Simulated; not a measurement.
**AlGe+ (singlet): from Hartree-Fock to the top rungs at distance Ge1–Al2 = 3.391 Å, cc-pVTZ**

Aim: climb from Hartree-Fock through coupled cluster and multireference methods for AlGe+ (singlet) at one geometry and basis, and see what each rung misses.

Method: cc-pVTZ, core rule «outside noble gas», up to 19 orbitals frozen; program: unnamed code, Gaussian basis.

The runs, in order: UHF; CCSD(T) on RHF; BCCD(T) on RHF; CISD; CCSDT(Q) on RHF; CCSDT(Q) on UHF; CASSCF and MRCISD+Q, 2 electrons in 2 orbitals; CASSCF and NEVPT2, 2 electrons in 2 orbitals; CASSCF and MRCISD+Q, 6 electrons in 8 orbitals; CASSCF and NEVPT2, 6 electrons in 8 orbitals.

30 further runs of the same task are left out: 27 that didn't finish, 3 set aside as unsound or not needed.

### Step 1. The system

The geometry derives from a PBE0/def2-TZVP stationary point (not a proven minimum). One bond is set to the value named and the two fragments are kept rigid. No spin-orbit coupling is included. The filled d shell of Ge may be among the frozen orbitals whatever the setting's name suggests; the logs give the count.

2 atoms, charge 1, spin multiplicity 1.

Atoms are counted from 1 here; the program's logs count them from 0.

No contacts short enough for the rule that draws bonds.

In the tables R marks a restricted determinant and U an unrestricted one; 'pair' is the active space of 2 electrons in 2 orbitals; 'valence' is the active space of 6 electrons in 8 orbitals; energies count from the table's Hartree-Fock row.

### Step 2. UHF

The input, in.yaml:

```yaml
crystal:
  periodic: [false, false, false]
  atoms:
    - {symbol: Ge, position_ang: [0.000000, 0.000000, 0.000000]}
    - {symbol: Al, position_ang: [0.000000, 0.000000, 3.391000]}
basis:
  gaussian: {orbitals: cc-pVTZ}
total_charge: 1
magnetization: {spin_polarized: true, initial_magnetization: 0}
hamiltonian: {xc: hf}
output: {orbitals: {seedname: orbitals}}
```

Started as:

```sh
> dft run in.yaml --threads 1 --pin off --events-out ev --progress --plain --max-ram 2393MiB
```

What it wrote:

```text
Functional definition: HF
  name "HF"
  cite "Fock, Z. Phys. 61, 126 (1930) doi:10.1007/BF01340294"
  parent pbe
  exchange = exact_x
  correlation = 0
505 factors; integrals over basis functions are off by at most 9.2e-4 eV
mean field evaluation 1: about -63049.1259 eV, gradient 4.8e0 eV
mean field evaluation 2: about -63049.1413 eV, gradient 4.8e0 eV
mean field evaluation 4: about -63049.3110 eV, gradient 5.8e-1 eV
mean field evaluation 8: about -63049.3164 eV, gradient 1.5e-3 eV
mean field evaluation 16: about -63050.0020 eV, gradient 2.0e-1 eV
mean field evaluation 32: about -63050.0634 eV, gradient 1.7e-5 eV
mean field evaluation 64: about -63050.0634 eV, gradient 2.7e-6 eV
mean field evaluation 96: about -63050.0267 eV, gradient 8.1e-2 eV
mean field evaluation 128: about -63049.8868 eV, gradient 7.1e-1 eV
mean field evaluation 160: about -63043.0709 eV, gradient 6.5e0 eV
mean field evaluation 192: about -63047.0506 eV, gradient 7.0e0 eV
mean field evaluation 224: about -63045.6717 eV, gradient 1.0e1 eV
mean field evaluation 256: about -63050.0004 eV, gradient 1.5e0 eV
mean field evaluation 288: about -63049.3055 eV, gradient 7.2e-1 eV
mean field -63050.06340158 eV, -2317.0470931401 hartree, gradient 2.7e-6 eV, S^2 1.070219; 9 other end points of the search recorded, 0 dependent functions left out
reference -63050.06340158 eV, -2317.0470931401 hartree; 22, 22 occupied and 55, 55 virtual orbitals, 505 factors
Total energy: -63050.06340158 eV, -2317.0470931401 hartree
```

It took 44 s on 1 thread of Intel Xeon at 2.50GHz, shared host.

From the report: ⟨S²⟩ of the determinant 1.070 (pure singlet: 0.00). The determinant is far from a pure spin state, so its energy mixes those of several spin states (harmless only where they are near-degenerate, as at dissociation).

The unrestricted solution breaks the spin symmetry, so the restricted determinant is unstable here.

### Step 3. CCSD(T) on RHF

in.yaml, as its differences from that of step 2:

```diff
@@ -8,4 +8,3 @@
 total_charge: 1
-magnetization: {spin_polarized: true, initial_magnetization: 0}
-hamiltonian: {xc: hf}
-output: {orbitals: {seedname: orbitals}}
+magnetization: {spin_polarized: false}
+correlation: {method: ccsd_t, electrons: outside_noble_gas}
```

Same command.

What it wrote, shortened:

```text
Functional definition: HF
  name "HF"
  cite "Fock, Z. Phys. 61, 126 (1930) doi:10.1007/BF01340294"
  parent pbe
[...]
505 factors; integrals over basis functions are off by at most 9.2e-4 eV
[...]
mean field -63049.31635964 eV, -2317.0196398553 hartree, gradient 3.0e-6 eV, S^2 0.000000; 7 other end points of the search recorded, 0 dependent functions left out; unrestricted orbitals would lower it
determinant -63049.31635964 eV, -2317.0196398553 hartree, with singles and doubles -63052.97564352 eV, -2317.1541160575 hartree
determinant -63048.16955988 eV, -2316.9774957415 hartree, with singles and doubles -63051.89620490 eV, -2317.1144474199 hartree
19 core orbitals not correlated: weight in the atoms' cores, before any rotation towards them, 1.000 or more for the frozen orbitals, at most 0.000 for the correlated occupied ones
reference -63049.31635964 eV, -2317.0196398553 hartree; 3, 3 occupied and 55, 55 virtual orbitals, 505 factors
second order -2.67776129 eV of doubles, -0.00000000 eV of singles
cycle   1  -3.54509028 eV  change   -1.2e-1 eV  update   2.9e-2
[...]
cycle  15  -3.56926808 eV  change    4.8e-7 eV  update   2.8e-6
perturbative correction -0.11436470 eV, -0.0042028253 hartree
Total energy: -63052.99999243 eV, -2317.1550108634 hartree
```

It took 16 s on 1 thread of Intel Xeon at 2.50GHz, shared host.

From the report: correlation -3.6836 eV; T1 0.015; largest double amplitude 0.12.

### Step 4. BCCD(T) on RHF

in.yaml, as its differences from that of step 3:

```diff
@@ -9,2 +9,2 @@
 magnetization: {spin_polarized: false}
-correlation: {method: ccsd_t, electrons: outside_noble_gas}
+correlation: {method: bccd_t, electrons: outside_noble_gas}
```

The command is unchanged.

What it wrote, shortened:

```text
Functional definition: HF
  name "HF"
  cite "Fock, Z. Phys. 61, 126 (1930) doi:10.1007/BF01340294"
  parent pbe
[...]
505 factors; integrals over basis functions are off by at most 9.2e-4 eV
[...]
mean field -63049.31635964 eV, -2317.0196398553 hartree, gradient 3.0e-6 eV, S^2 0.000000; 7 other end points of the search recorded, 0 dependent functions left out; unrestricted orbitals would lower it
determinant -63049.31635964 eV, -2317.0196398553 hartree, with singles and doubles -63052.97564352 eV, -2317.1541160575 hartree
determinant -63048.16955988 eV, -2316.9774957415 hartree, with singles and doubles -63051.89620490 eV, -2317.1144474199 hartree
19 core orbitals not correlated: weight in the atoms' cores, before any rotation towards them, 1.000 or more for the frozen orbitals, at most 0.000 for the correlated occupied ones
reference -63049.31635964 eV, -2317.0196398553 hartree; 3, 3 occupied and 55, 55 virtual orbitals, 505 factors
second order -2.67776129 eV of doubles, -0.00000000 eV of singles
cycle   1  -3.54545457 eV  change   -1.2e-1 eV  update   2.9e-2
[...]
cycle  15  -3.56757438 eV  change    4.2e-7 eV  update   2.9e-6
perturbative correction -0.11663963 eV, -0.0042864274 hartree
Total energy: -63053.00057365 eV, -2317.1550322229 hartree
```

Run time: 18 s. Hardware: 1 thread of Intel Xeon at 2.50GHz, shared host.

From the report: correlation -3.6842 eV; largest double amplitude 0.12.

### Step 5. CISD

in.yaml, as its differences from that of step 4:

```diff
@@ -8,3 +8,2 @@
 total_charge: 1
-magnetization: {spin_polarized: false}
-correlation: {method: bccd_t, electrons: outside_noble_gas}
+correlation: {active_space: {ras: {orbitals: [3, 0, 55], electrons: 6, max_holes: 2, max_particles: 2}, fixed_orbitals: true}}
```

Same command.

What it wrote:

```text
Functional definition: HF
  name "HF"
  cite "Fock, Z. Phys. 61, 126 (1930) doi:10.1007/BF01340294"
  parent pbe
  exchange = exact_x
  correlation = 0
505 factors; integrals over basis functions are off by at most 9.2e-4 eV
mean field evaluation 1: about -63049.1259 eV, gradient 6.8e0 eV
mean field evaluation 2: about -63049.1413 eV, gradient 6.7e0 eV
mean field evaluation 4: about -63049.3110 eV, gradient 8.2e-1 eV
mean field evaluation 8: about -63049.3164 eV, gradient 2.1e-3 eV
mean field evaluation 16: about -63049.3163 eV, gradient 6.1e-2 eV
mean field evaluation 32: about -63048.1612 eV, gradient 6.9e-1 eV
mean field -63049.31635964 eV, -2317.0196398553 hartree, gradient 3.0e-6 eV, S^2 0.000000; 6 other end points of the search recorded, 0 dependent functions left out
reference -63049.31635964 eV, -2317.0196398553 hartree; 22, 22 occupied and 55, 55 virtual orbitals, 505 factors
state -63052.62017180 eV, -2317.1410527126 hartree
Total energy: -63052.62017180 eV, -2317.1410527126 hartree
```

Run time: 13 s. Hardware: 1 thread of Intel Xeon at 2.50GHz, shared host.

From the report: 10,390 determinants.

### Step 6. CCSDT(Q) on RHF

in.yaml, as its differences from that of step 5:

```diff
@@ -8,2 +8,3 @@
 total_charge: 1
-correlation: {active_space: {ras: {orbitals: [3, 0, 55], electrons: 6, max_holes: 2, max_particles: 2}, fixed_orbitals: true}}
+magnetization: {spin_polarized: false}
+correlation: {method: ccsdt_q, electrons: outside_noble_gas}
```

Launched as before.

What it wrote, shortened:

```text
Functional definition: HF
  name "HF"
  cite "Fock, Z. Phys. 61, 126 (1930) doi:10.1007/BF01340294"
  parent pbe
[...]
813 factors; integrals over basis functions are off by at most 1.8e-7 eV
[...]
mean field -63049.31635830 eV, -2317.0196398061 hartree, gradient 1.5e-6 eV, S^2 0.000000; 7 other end points of the search recorded, 0 dependent functions left out; unrestricted orbitals would lower it
determinant -63049.31635830 eV, -2317.0196398061 hartree, with singles and doubles -63052.97565809 eV, -2317.1541165929 hartree
determinant -63048.16955670 eV, -2316.9774956246 hartree, with singles and doubles -63051.89623627 eV, -2317.1144485728 hartree
19 core orbitals not correlated: weight in the atoms' cores, before any rotation towards them, 1.000 or more for the frozen orbitals, at most 0.000 for the correlated occupied ones
reference -63049.31635830 eV, -2317.0196398061 hartree; 3, 3 occupied and 55, 55 virtual orbitals, 813 factors
second order -2.67778023 eV of doubles, -0.00000000 eV of singles
cycle   1  -3.22025244 eV  change   -5.4e-1 eV  update   9.0e-2
[...]
cycle  21  -3.71183235 eV  change   -2.0e-8 eV  update   5.1e-7
perturbative correction -0.01263566 eV, -0.0004643520 hartree
Total energy: -63053.04082631 eV, -2317.1565114808 hartree
```

It took 52 s on 1 thread of Intel Xeon at 2.50GHz, shared host; peak memory 0.25 GiB.

From the report: correlation -3.7245 eV; T1 0.017; largest double amplitude 0.16.

### Step 7. CCSDT(Q) on UHF

in.yaml, as its differences from that of step 6:

```diff
@@ -8,3 +8,3 @@
 total_charge: 1
-magnetization: {spin_polarized: false}
+magnetization: {spin_polarized: true, initial_magnetization: 0}
 correlation: {method: ccsdt_q, electrons: outside_noble_gas}
```

The command is unchanged.

What it wrote, shortened:

```text
Functional definition: HF
  name "HF"
  cite "Fock, Z. Phys. 61, 126 (1930) doi:10.1007/BF01340294"
  parent pbe
[...]
813 factors; integrals over basis functions are off by at most 1.8e-7 eV
[...]
mean field -63050.06340413 eV, -2317.0470932337 hartree, gradient 1.2e-7 eV, S^2 1.070219; 25 other end points of the search recorded, 0 dependent functions left out
determinant -63050.06340413 eV, -2317.0470932337 hartree, with singles and doubles -63053.08715193 eV, -2317.1582139160 hartree
determinant -63049.32533202 eV, -2317.0199695842 hartree, with singles and doubles -63052.41485934 eV, -2317.1335076191 hartree
determinant -63049.31635830 eV, -2317.0196398061 hartree, with singles and doubles -63052.96758788 eV, -2317.1538200183 hartree
determinant -63048.23424105 eV, -2316.9798727306 hartree, with singles and doubles -63051.41458329 eV, -2317.0967481521 hartree
determinant -63048.16955660 eV, -2316.9774956207 hartree, with singles and doubles -63051.91488694 eV, -2317.1151339721 hartree
[...]
determinant -63050.06340413 eV, -2317.0470932337 hartree, with singles and doubles -63053.02797585 eV, -2317.1560392350 hartree
determinant -63049.31635830 eV, -2317.0196398061 hartree, with singles and doubles -63052.88563339 eV, -2317.1508082461 hartree
19 core orbitals not correlated: weight in the atoms' cores, before any rotation towards them, 1.000 or more for the frozen orbitals, at most 0.000 for the correlated occupied ones
reference -63050.06340413 eV, -2317.0470932337 hartree; 3, 3 occupied and 55, 55 virtual orbitals, 813 factors
second order -2.12428556 eV of doubles, -0.00000000 eV of singles
cycle   1  -2.61408176 eV  change   -4.9e-1 eV  update   8.5e-2
[...]
cycle  28  -3.26575204 eV  change   -4.1e-7 eV  update   6.0e-7
perturbative correction -0.05108375 eV, -0.0018772931 hartree
WARN: in the space of 8 natural orbitals, full CI finds another state of this spin 0.108 eV below this run's state, or below the method's energy where it doesn't find this run's state
WARN: the results are in doubt because among natural orbitals full CI differs from the method by +0.744 eV
Total energy: -63053.38023992 eV, -2317.1689847007 hartree
In doubt: among natural orbitals full CI differs from the method by +0.744 eV
```

Run time: 7.6 min. Hardware: 1 thread of Intel Xeon at 2.50GHz, shared host; peak memory 0.44 GiB.

From the report: ⟨S²⟩ of the determinant 1.070 (pure singlet: 0.00); correlation -3.3168 eV; T1 0.031; largest double amplitude 0.57. The determinant is far from a pure spin state, so its energy mixes those of several spin states (harmless only where they are near-degenerate, as at dissociation). Mind the lines of doubt at the end of the log.

(Part 1 of 2 ends here.)
